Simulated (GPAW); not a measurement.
Crystal: NaFeO3.

```
CELL_PARAMETERS angstrom
3.83048 0.00000 0.00000
0.00000 3.83048 0.00000
0.00000 0.00000 3.83048
ATOMIC_POSITIONS crystal
Fe 0.50000 0.50000 0.50000
Na 0.00000 0.00000 0.00000
O 0.00000 0.50000 0.50000
O 0.50000 0.00000 0.50000
O 0.50000 0.50000 0.00000
```

The cell comes from a database or a generator and needn't be the stable form of this composition.

```yaml
Program: GPAW 26.7.0
Task: relaxation of cell and atoms
Functional: PBEsol
Dispersion: D4
Potentials_or_basis: PAW data sets generated in the run's folder for this functional
Cutoff: 800 eV
Basis: pw
k_mesh: 5 × 5 × 5
Occupations: fermi-dirac, width 0.05 eV
Spin: collinear spin, ferromagnetic start
Starting_moments: "[3.0, 0.0, 0.0, 0.0, 0.0] μB"
```

At the start: pressure -13.9 GPa; volume 11.24 Å³/atom.

Task: Where does the relaxation end?

Result: Over 4 steps the energy falls by 54.1 meV/atom and the volume is 10.05 Å³/atom (-10.6 %); space group Pm-3m (No. 221, to 0.05 Å); moment 3.79 μB per cell.

The path:
| step | energy change (eV) | largest force (eV/Å) | pressure (GPa) | volume (Å³) |
| --- | --- | --- | --- | --- |
| 1 | 0.0000 | 0.0000 | -13.93 | 56.20 |
| 2 | -0.0388 | 0.0000 | -13.07 | 55.73 |
| 3 | -0.2680 | 0.0000 | 1.25 | 49.82 |
| 4 | -0.2703 | 0.0000 | -0.18 | 50.27 |

Final structure:
```
Fe Na O
1.0
     3.69058    0.00000    0.00000
     0.00000    3.69058    0.00000
     0.00000    0.00000    3.69058
Fe Na O
1 1 3
Direct
  0.50000 0.50000 0.50000
  0.00000 0.00000 0.00000
  0.00000 0.50000 0.50000
  0.50000 0.00000 0.50000
  0.50000 0.50000 0.00000
```

Caveat: each step starts from the last one's moments, so a moment once lost doesn't come back; the real-space grid changes only in steps as the cell moves; a cell with one magnetic atom can't hold antiferromagnetic order, which such compounds often take; pairwise dispersion overbinds metals, which lowers pressure and volume.

The PBEsol+D4 cell relaxation behind this (5 atoms in its input) took 3.5 min (wall time) on one thread of Intel Xeon Platinum 8259CL (Skylake/Cascade Lake). The host was shared, so the time is rough.
